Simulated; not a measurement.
**C₂H₈O₂Sn: a few steps of dynamics**

Aim: follow C₂H₈O₂Sn for 30 steps with a Langevin thermostat (1500 K) and see how far bonds stretch and how energy moves between motion and potential.

Method: PBE/def2-SVP with D3(BJ) dispersion; program: unnamed code, Gaussian basis.

## (1) Structure used throughout

The geometry comes from an earlier relaxation with PBE0-D4 in a triple-zeta def2 set; it is a stationary point, not always the lowest conformer. Sn takes the def2 core potential; no spin-orbit term is included.

SMILES `[CH3][Sn]([CH3])([OH])[OH]`, 13 atoms, charge 0, spin multiplicity 1.

Atoms are counted from 1 here; the program's logs count them from 0.

Bond lengths: C1–Sn2 2.124 Å, C1–H6 1.090 Å, C1–H7 1.090 Å, C1–H8 1.090 Å, Sn2–C3 2.124 Å, Sn2–O4 1.973 Å, Sn2–O5 1.972 Å, C3–H9 1.090 Å, C3–H10 1.090 Å, C3–H11 1.090 Å, O4–H12 0.960 Å, O5–H13 0.960 Å. Angles: Sn2–C1–H6 110.0°, Sn2–C1–H7 108.8°, Sn2–C1–H8 110.1°, H6–C1–H7 109.0°, H6–C1–H8 109.4°, H7–C1–H8 109.6°, C1–Sn2–C3 120.8°, C1–Sn2–O4 111.5°, C1–Sn2–O5 103.0°, C3–Sn2–O4 103.0°, C3–Sn2–O5 111.4°, O4–Sn2–O5 106.4°, Sn2–C3–H9 110.1°, Sn2–C3–H10 108.8°, Sn2–C3–H11 110.0°, H9–C3–H10 109.6°, H9–C3–H11 109.4°, H10–C3–H11 109.0° and more.

Geometry (Å):

```xyz
13
C2H8O2Sn
C    -1.9391    0.4891    0.1018
Sn    0.1049    0.0285   -0.2455
C     1.3446   -0.6745    1.3293
O     0.3057   -1.3654   -1.6265
O     0.8101    1.6956   -1.0292
H    -2.0328    1.1417    0.9700
H    -2.3358    1.0043   -0.7731
H    -2.5057   -0.4257    0.2746
H     1.5436    0.1294    2.0376
H     2.2843   -1.0273    0.9046
H     0.8578   -1.5007    1.8477
H    -0.1373   -1.1537   -2.4511
H     1.7200    1.6240   -1.3254
```

## (2) Dynamics

in.yaml

```yaml
crystal:
  periodic: [false, false, false]
  atoms:
    - {symbol: C, position_ang: [-1.939147, 0.489135, 0.101777]}
    - {symbol: Sn, position_ang: [0.104914, 0.028514, -0.245453]}
    - {symbol: C, position_ang: [1.344624, -0.674533, 1.329287]}
    - {symbol: O, position_ang: [0.305695, -1.365426, -1.626533]}
    - {symbol: O, position_ang: [0.810077, 1.695606, -1.029159]}
    - {symbol: H, position_ang: [-2.032814, 1.141652, 0.970038]}
    - {symbol: H, position_ang: [-2.335806, 1.004262, -0.773067]}
    - {symbol: H, position_ang: [-2.505741, -0.425718, 0.274600]}
    - {symbol: H, position_ang: [1.543558, 0.129431, 2.037634]}
    - {symbol: H, position_ang: [2.284333, -1.027322, 0.904577]}
    - {symbol: H, position_ang: [0.857790, -1.500670, 1.847715]}
    - {symbol: H, position_ang: [-0.137306, -1.153688, -2.451077]}
    - {symbol: H, position_ang: [1.720021, 1.623955, -1.325439]}
basis:
  gaussian: {orbitals: def2-SVP}
hamiltonian: {xc: {name: PBE}, dispersion: d3bj}
md: {timestep: 1 fs, n_steps: 30, ensemble: nvt_langevin, temperature: 1500, initial_velocities: maxwell_boltzmann, friction: 0.01, seed: 76}
```

Launch:

```bash
$ dft run in.yaml --threads 4 --pin off --events-out ev --progress --plain --max-ram 11315MiB
```

The log of the run:

```text
Functional definition: PBE
  name "PBE"
  cite "Perdew, Burke & Ernzerhof, Phys. Rev. Lett. 77, 3865 (1996) doi:10.1103/PhysRevLett.77.3865"
  parent pbe
  parameter kappa = 0.804
  parameter beta = 0.06672455060314922
  exchange = pbe_x(kappa = kappa, mu = beta*pi^2/3)
  correlation = pbe_c(beta = beta)
1357 factors; their error is unknown
mean field evaluation 1: about -12095.0873 eV, gradient 1.1e2 eV
mean field evaluation 2: about -12036.0417 eV, gradient 1.9e2 eV
mean field evaluation 4: about -12117.8143 eV, gradient 1.3e1 eV
mean field evaluation 8: about -12118.1810 eV, gradient 1.6e-1 eV
mean field evaluation 16: about -12118.1811 eV, gradient 6.6e-5 eV
mean field -12118.18106123 eV, -445.3349400021 hartree, gradient 6.6e-5 eV, S^2 0.000000; 0 other end points of the search recorded, 0 dependent functions left out
the calculation of the forces begins
reference -12118.18110496 eV, -445.3349416089 hartree; 29, 29 occupied and 93, 93 virtual orbitals, 1357 factors
md step     0: t =     0.00 fs  T =  1384.6 K  F+E_penalty+E_count = -12118.42887679 eV  E_kin = 2.326680 eV  (27 SCF iters)
these checks for a lower state are left out or cut short: starts, cluster_reference, orbital_swaps, neighbouring_geometries, increment
1357 factors; their error is unknown
mean field -12118.03763126 eV, -445.3296690480 hartree, gradient 1.0e-5 eV, S^2 0.000000; 0 other end points of the search recorded, 0 dependent functions left out
the calculation of the forces begins
reference -12118.03767483 eV, -445.3296706492 hartree; 29, 29 occupied and 93, 93 virtual orbitals, 1357 factors
md step     1: t =     1.00 fs  T =  1237.5 K  F+E_penalty+E_count = -12118.28474361 eV  E_kin = 2.079447 eV  (30 SCF iters, 3 dispersion substeps)
these checks for a lower state are left out or cut short: starts, cluster_reference, orbital_swaps, neighbouring_geometries, increment
1357 factors; their error is unknown
mean field -12117.81329629 eV, -445.3214248898 hartree, gradient 1.1e-5 eV, S^2 0.000000; 0 other end points of the search recorded, 0 dependent functions left out
the calculation of the forces begins
reference -12117.81333990 eV, -445.3214264924 hartree; 29, 29 occupied and 93, 93 virtual orbitals, 1357 factors
md step     2: t =     2.00 fs  T =  1084.1 K  F+E_penalty+E_count = -12118.05961943 eV  E_kin = 1.821659 eV  (30 SCF iters, 3 dispersion substeps)
[... from here on, the SCF cycles and remarks between the steps are left out ...]
md step     3: t =     3.00 fs  T =  1030.0 K  F+E_penalty+E_count = -12117.98426514 eV  E_kin = 1.730860 eV  (30 SCF iters, 3 dispersion substeps)
md step     4: t =     4.00 fs  T =  1087.8 K  F+E_penalty+E_count = -12117.92797343 eV  E_kin = 1.827847 eV  (31 SCF iters, 3 dispersion substeps)
md step     5: t =     5.00 fs  T =  1013.8 K  F+E_penalty+E_count = -12117.80124909 eV  E_kin = 1.703585 eV  (30 SCF iters, 3 dispersion substeps)
md step     6: t =     6.00 fs  T =  1032.2 K  F+E_penalty+E_count = -12117.68610081 eV  E_kin = 1.734551 eV  (30 SCF iters, 3 dispersion substeps)
md step     7: t =     7.00 fs  T =   948.8 K  F+E_penalty+E_count = -12117.60053582 eV  E_kin = 1.594418 eV  (31 SCF iters, 3 dispersion substeps)
md step     8: t =     8.00 fs  T =   866.2 K  F+E_penalty+E_count = -12117.50175937 eV  E_kin = 1.455560 eV  (31 SCF iters, 3 dispersion substeps)
md step     9: t =     9.00 fs  T =   817.5 K  F+E_penalty+E_count = -12117.42188851 eV  E_kin = 1.373716 eV  (31 SCF iters, 3 dispersion substeps)
md step    10: t =    10.00 fs  T =   876.9 K  F+E_penalty+E_count = -12117.57055383 eV  E_kin = 1.473599 eV  (29 SCF iters, 3 dispersion substeps)
md step    11: t =    11.00 fs  T =   971.3 K  F+E_penalty+E_count = -12117.80667696 eV  E_kin = 1.632202 eV  (30 SCF iters, 3 dispersion substeps)
md step    12: t =    12.00 fs  T =   864.5 K  F+E_penalty+E_count = -12117.60592760 eV  E_kin = 1.452748 eV  (31 SCF iters, 3 dispersion substeps)
md step    13: t =    13.00 fs  T =   635.4 K  F+E_penalty+E_count = -12117.10783078 eV  E_kin = 1.067777 eV  (31 SCF iters, 3 dispersion substeps)
md step    14: t =    14.00 fs  T =   657.5 K  F+E_penalty+E_count = -12117.11890752 eV  E_kin = 1.104916 eV  (29 SCF iters, 3 dispersion substeps)
md step    15: t =    15.00 fs  T =   811.5 K  F+E_penalty+E_count = -12117.41648850 eV  E_kin = 1.363696 eV  (30 SCF iters, 3 dispersion substeps)
md step    16: t =    16.00 fs  T =   847.8 K  F+E_penalty+E_count = -12117.48632314 eV  E_kin = 1.424685 eV  (30 SCF iters, 3 dispersion substeps)
md step    17: t =    17.00 fs  T =   708.5 K  F+E_penalty+E_count = -12117.31162613 eV  E_kin = 1.190575 eV  (30 SCF iters, 3 dispersion substeps)
md step    18: t =    18.00 fs  T =   601.8 K  F+E_penalty+E_count = -12117.15301104 eV  E_kin = 1.011223 eV  (30 SCF iters, 3 dispersion substeps)
md step    19: t =    19.00 fs  T =   634.7 K  F+E_penalty+E_count = -12117.14963818 eV  E_kin = 1.066508 eV  (32 SCF iters, 3 dispersion substeps)
md step    20: t =    20.00 fs  T =   708.0 K  F+E_penalty+E_count = -12117.30267459 eV  E_kin = 1.189666 eV  (32 SCF iters, 3 dispersion substeps)
md step    21: t =    21.00 fs  T =   884.5 K  F+E_penalty+E_count = -12117.61090017 eV  E_kin = 1.486322 eV  (29 SCF iters, 3 dispersion substeps)
md step    22: t =    22.00 fs  T =  1105.3 K  F+E_penalty+E_count = -12117.89359823 eV  E_kin = 1.857263 eV  (30 SCF iters, 3 dispersion substeps)
md step    23: t =    23.00 fs  T =  1064.2 K  F+E_penalty+E_count = -12117.86074259 eV  E_kin = 1.788250 eV  (32 SCF iters, 3 dispersion substeps)
md step    24: t =    24.00 fs  T =   890.3 K  F+E_penalty+E_count = -12117.54774798 eV  E_kin = 1.496081 eV  (32 SCF iters, 3 dispersion substeps)
md step    25: t =    25.00 fs  T =   892.5 K  F+E_penalty+E_count = -12117.46961481 eV  E_kin = 1.499779 eV  (31 SCF iters, 3 dispersion substeps)
md step    26: t =    26.00 fs  T =   929.8 K  F+E_penalty+E_count = -12117.58505303 eV  E_kin = 1.562376 eV  (31 SCF iters, 3 dispersion substeps)
md step    27: t =    27.00 fs  T =   911.4 K  F+E_penalty+E_count = -12117.50108686 eV  E_kin = 1.531425 eV  (31 SCF iters, 3 dispersion substeps)
md step    28: t =    28.00 fs  T =   842.2 K  F+E_penalty+E_count = -12117.32562340 eV  E_kin = 1.415148 eV  (32 SCF iters, 3 dispersion substeps)
md step    29: t =    29.00 fs  T =   800.8 K  F+E_penalty+E_count = -12117.17550116 eV  E_kin = 1.345683 eV  (31 SCF iters, 3 dispersion substeps)
these checks for a lower state are left out or cut short: starts, cluster_reference, orbital_swaps, neighbouring_geometries, increment
1357 factors; their error is unknown
mean field -12116.84079598 eV, -445.2856861626 hartree, gradient 1.1e-5 eV, S^2 0.000000; 0 other end points of the search recorded, 0 dependent functions left out
the calculation of the forces begins
reference -12116.84083803 eV, -445.2856877078 hartree; 29, 29 occupied and 93, 93 virtual orbitals, 1357 factors
1357 factors; their error is unknown
mean field evaluation 256: about -12116.8700 eV, gradient 2.2e0 eV
mean field -12116.84079598 eV, -445.2856861626 hartree, gradient 1.2e-5 eV, S^2 0.000000; 1 other end points of the search recorded, 0 dependent functions left out
the calculation of the forces begins
reference -12116.84083803 eV, -445.2856877078 hartree; 29, 29 occupied and 93, 93 virtual orbitals, 1357 factors
md step    30: t =    30.00 fs  T =   798.6 K  F+E_penalty+E_count = -12117.08914797 eV  E_kin = 1.341955 eV  (31 SCF iters, 3 dispersion substeps)
Total energy: -12117.08919001 eV, -445.2948144750 hartree
Atom 0 at    -1.970235     0.627026     0.093139 Å, force     0.493894     4.867329    -0.579404 eV/Å
Atom 1 at     0.106751     0.002026    -0.211477 Å, force    -0.011475     0.093016     0.149643 eV/Å
Atom 2 at     1.215888    -0.612387     1.595559 Å, force     1.227469    -0.419951    -2.985166 eV/Å
Atom 3 at     0.702719    -1.251860    -1.693326 Å, force    -0.729884     0.726067     0.113827 eV/Å
Atom 4 at     0.645178     1.726864    -1.189556 Å, force     0.149878     0.124304     1.420965 eV/Å
Atom 5 at    -1.841438     1.356464     0.986783 Å, force    -0.087716    -1.352018    -0.283619 eV/Å
Atom 6 at    -2.235887     1.666172    -0.644693 Å, force     0.508732    -3.448826     1.140409 eV/Å
Atom 7 at    -2.784727    -0.053328     0.298100 Å, force    -0.693550    -0.458064    -0.109503 eV/Å
Atom 8 at     1.860182     0.194147     1.899308 Å, force     0.023181     0.971509     0.962325 eV/Å
Atom 9 at     1.964552    -1.341723     1.176002 Å, force    -0.635310    -0.023842     0.204423 eV/Å
Atom 10 at     0.511141    -1.083733     2.228049 Å, force    -0.805156    -0.441190     1.498090 eV/Å
Atom 11 at     0.372829    -0.598426    -2.358900 Å, force     0.419685    -0.719885    -0.543469 eV/Å
Atom 12 at     0.660101     2.297140    -0.370273 Å, force     0.140252     0.081555    -0.988521 eV/Å
Dipole moment:    -0.265883     0.162597     0.655843 e Å
```

It took 47 s on 4 threads of Arm Neoverse V2, shared host.

## (3) The trajectory

One row in 2; energies are counted from the first frame:

| time (fs) | T (K) | potential (meV) | C1–H7 (Å) |
| --- | --- | --- | --- |
| 0.0 | 1385 | 0.0 | 1.090 |
| 2.0 | 1084 | 369.3 | 1.006 |
| 4.0 | 1088 | 500.9 | 1.094 |
| 6.0 | 1032 | 742.8 | 1.229 |
| 8.0 | 866 | 927.1 | 1.281 |
| 10.0 | 877 | 858.3 | 1.189 |
| 12.0 | 865 | 822.9 | 1.006 |
| 14.0 | 658 | 1310.0 | 0.980 |
| 16.0 | 848 | 942.6 | 1.160 |
| 18.0 | 602 | 1275.9 | 1.291 |
| 20.0 | 708 | 1126.2 | 1.280 |
| 22.0 | 1105 | 535.3 | 1.130 |
| 24.0 | 890 | 881.1 | 0.981 |
| 26.0 | 930 | 843.8 | 1.062 |
| 28.0 | 842 | 1103.3 | 1.234 |
| 30.0 | 799 | 1339.7 | 1.302 |

Positions (Å) and forces (eV/Å) at 30.0 fs:

```xyz
13

C    -1.970    0.627    0.093    0.494    4.867   -0.579
Sn    0.107    0.002   -0.211   -0.011    0.093    0.150
C     1.216   -0.612    1.596    1.227   -0.420   -2.985
O     0.703   -1.252   -1.693   -0.730    0.726    0.114
O     0.645    1.727   -1.190    0.150    0.124    1.421
H    -1.841    1.356    0.987   -0.088   -1.352   -0.284
H    -2.236    1.666   -0.645    0.509   -3.449    1.140
H    -2.785   -0.053    0.298   -0.694   -0.458   -0.110
H     1.860    0.194    1.899    0.023    0.972    0.962
H     1.965   -1.342    1.176   -0.635   -0.024    0.204
H     0.511   -1.084    2.228   -0.805   -0.441    1.498
H     0.373   -0.598   -2.359    0.420   -0.720   -0.543
H     0.660    2.297   -0.370    0.140    0.082   -0.989
```

## (4) What came out

| quantity | value |
| --- | --- |
| length | 30 steps of 1.0 fs |
| temperature, first and last frame | 1385, 799 K |
| temperature, second half | mean 839 K, from 602 to 1105 K |
| swing of the potential | 1340 meV |
| range of C1–H7 | 0.955 to 1.304 Å |

In words: The temperature starts at 1385 K and ranges from 602 to 1385 K; in so small a system it swings widely. C1–H7 swings most, by 0.35 Å; no bond breaks. A run of 30 fs gives no averages.
